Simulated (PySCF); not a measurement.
# BHBr (SMILES [BH]Br) at USVWN5/STO-3G

What is the vertical doublet–quartet gap of BHBr at USVWN5/STO-3G? Input form: a Python script.

Program for the calculation: PySCF 2.14.0.

19 further runs of the same task are left out: 8 that didn't finish, 11 set aside as unsound or not needed.

## Step 1: The system as given

BHBr has 3 atoms, charge 0, and is taken as a doublet. SMILES: `[BH]Br`. The coordinates come from a PBE0-D4/def2-TZVP relaxation.

Bond lengths: B1–Br2 1.868 Å, B1–H3 1.193 Å. Angles: Br2–B1–H3 123.6°.

## Step 2: The energy at USVWN5/STO-3G

geometry.xyz

```xyz
3

B     -0.094500    -0.523000    -0.115700
Br     1.181000     0.563200     0.709800
H     -1.097400    -0.105000    -0.607300
```

job.py

```python
# [BH]Br
from pyscf import gto, dft

molecule = gto.M(
    atom='geometry.xyz',
    spin=1,
    max_memory=1860,
    charge=0,
    verbose=3,
    basis='sto-3g',
)

calc0 = dft.UKS(molecule, xc='svwn')
calc0.conv_tol = 1e-10
calc0.grids.level = 5
calc0.kernel()
if not calc0.converged:
    calc0 = calc0.newton().run(calc0.mo_coeff, calc0.mo_occ)

energy = calc0.e_tot
print('Final energy', energy)
```

Command:

```sh
OMP_NUM_THREADS=1 python job.py
```

The program printed:

```text
converged SCF energy = -2567.00075370473  <S^2> = 0.75408902  2S+1 = 2.0040848
Final energy -2567.000753704734
```

It took 2.1 s on 1 thread of Arm Neoverse V1, shared host; peak memory 0.14 GiB.

## Step 3: The quartet

job.py

```python
from pyscf import gto, dft

mol = gto.Mole()
mol.atom = [
    ('B', (-0.094500, -0.523000, -0.115700)),
    ('Br', (1.181000, 0.563200, 0.709800)),
    ('H', (-1.097400, -0.105000, -0.607300)),
]
mol.spin = 3
mol.basis = 'sto-3g'
mol.max_memory = 1860
mol.verbose = 4
mol.build()

mf = dft.UKS(mol)
mf.xc = 'svwn'
mf.grids.level = 5
mf.conv_tol = 1e-10
mf.kernel()
if not mf.converged:
    mf = mf.newton().run(mf.mo_coeff, mf.mo_occ)

e_final = mf.e_tot
print('E(%s) = %.9f' % ('SVWN5', e_final))
```

Command:

```sh
OMP_NUM_THREADS=1 python job.py
```

The program printed:

```text
PySCF version 2.14.0

[INPUT] num. atoms = 3
[INPUT] num. electrons = 41
[INPUT] charge = 0
[INPUT] spin (= nelec alpha-beta = 2S) = 3
[INPUT] symmetry False subgroup None
[INPUT] Mole.unit = angstrom
[INPUT] Symbol           X                Y                Z      unit          X                Y                Z       unit  Magmom
[INPUT]  1 B     -0.094500000000  -0.523000000000  -0.115700000000 AA   -0.178579118771  -0.988326763148  -0.218641312612 Bohr   0.0
[INPUT]  2 Br     1.181000000000   0.563200000000   0.709800000000 AA    2.231766553111   1.064293753355   1.341327603216 Bohr   0.0
[INPUT]  3 H     -1.097400000000  -0.105000000000  -0.607300000000 AA   -2.073785449098  -0.198421243079  -1.147630675448 Bohr   0.0

nuclear repulsion = 58.6237283812187
number of shells = 12
number of NR pGTOs = 72
number of NR cGTOs = 24
basis = sto-3g
ecp = {}

******** <class 'pyscf.dft.uks.UKS'> ********
method = UKS
initial guess = minao
damping factor = 0
level_shift factor = 0
DIIS = <class 'pyscf.scf.diis.CDIIS'>
diis_start_cycle = 1
diis_space = 8
diis_damp = 0
SCF conv_tol = 1e-10
SCF conv_tol_grad = None
SCF max_cycles = 50
direct_scf = True
direct_scf_tol = 1e-13
number electrons alpha = 22  beta = 19
XC library pyscf.dft.libxc version 7.0.0
    S. Lehtola, C. Steigemann, M. J.T. Oliveira, and M. A.L. Marques.,  SoftwareX 7, 1–5 (2018)
XC functionals = svwn
    P. A. M. Dirac.,  Math. Proc. Cambridge Philos. Soc. 26, 376 (1930)
    F. Bloch.,  Z. Phys. 57, 545 (1929)
    S. H. Vosko, L. Wilk, and M. Nusair.,  Can. J. Phys. 58, 1200 (1980)
radial grids:
    Treutler-Ahlrichs [JCP 102, 346 (1995); DOI:10.1063/1.469408] (M4) radial grids

becke partition: Becke, JCP 88, 2547 (1988); DOI:10.1063/1.454033
pruning grids: <function nwchem_prune>
grids dens level: 5
symmetrized grids: False
atomic radii adjust function: <function treutler_atomic_radii_adjust>
small_rho_cutoff = 0
Set gradient conv threshold to 1e-05
tot grids = 111440
init E= -2563.66900438242
[... the frontier-level lines of each cycle are left out ...]


cycle= 1 E= -2566.68895352327  delta_E= -3.02  |g|= 0.223  |ddm|= 1.91


cycle= 2 E= -2566.61413466857  delta_E= 0.0748  |g|= 0.353  |ddm|= 1.46


cycle= 3 E= -2566.75698508043  delta_E= -0.143  |g|= 0.108  |ddm|= 0.687


cycle= 4 E= -2566.77456467358  delta_E= -0.0176  |g|= 0.0564  |ddm|= 0.593


cycle= 5 E= -2566.78023705901  delta_E= -0.00567  |g|= 0.00989  |ddm|= 0.166


cycle= 6 E= -2566.7804115428  delta_E= -0.000174  |g|= 0.00199  |ddm|= 0.0286


cycle= 7 E= -2566.78041846342  delta_E= -6.92e-06  |g|= 9.74e-05  |ddm|= 0.00712


cycle= 8 E= -2566.78041847065  delta_E= -7.23e-09  |g|= 5.26e-05  |ddm|= 0.00017


cycle= 9 E= -2566.78041847484  delta_E= -4.19e-09  |g|= 1.98e-05  |ddm|= 0.000125


cycle= 10 E= -2566.7804184755  delta_E= -6.64e-10  |g|= 3.01e-06  |ddm|= 5.71e-05


cycle= 11 E= -2566.78041847551  delta_E= -1.27e-11  |g|= 3.49e-07  |ddm|= 3.43e-05


Extra cycle  E= -2566.7804184755  delta_E= 1.46e-11  |g|= 1.05e-06  |ddm|= 6.45e-05
converged SCF energy = -2566.7804184755  <S^2> = 3.7517423  2S+1 = 4.0008711
E(SVWN5) = -2566.780418475
```

Run time: 2.3 s. Hardware: 1 thread of Arm Neoverse V1, shared host; peak memory 0.14 GiB.

## Step 4: Outcome

Level: USVWN5/STO-3G.

| quantity | value |
| --- | --- |
| doublet: total energy | -2567.00075 Eh |
| doublet: dipole moment | 0.20 D |
| doublet: HOMO energy (highest over α and β) | -1.55 eV |
| doublet: LUMO energy (lowest over α and β) | -0.06 eV |
| doublet: ⟨S²⟩ | 0.754 |
| quartet: total energy | -2566.78042 Eh |
| quartet: dipole moment | 1.96 D |
| quartet: ⟨S²⟩ | 3.752 |
| vertical energy of the quartet above the doublet | 5.996 eV |

In words: At this shape the quartet lies 6.00 eV (138 kcal/mol) above the doublet. In a minimal basis such a difference can be off by several eV, whatever the method. Mulliken charges (quartet) run from -0.29 on B1 to +0.24 on Br2.
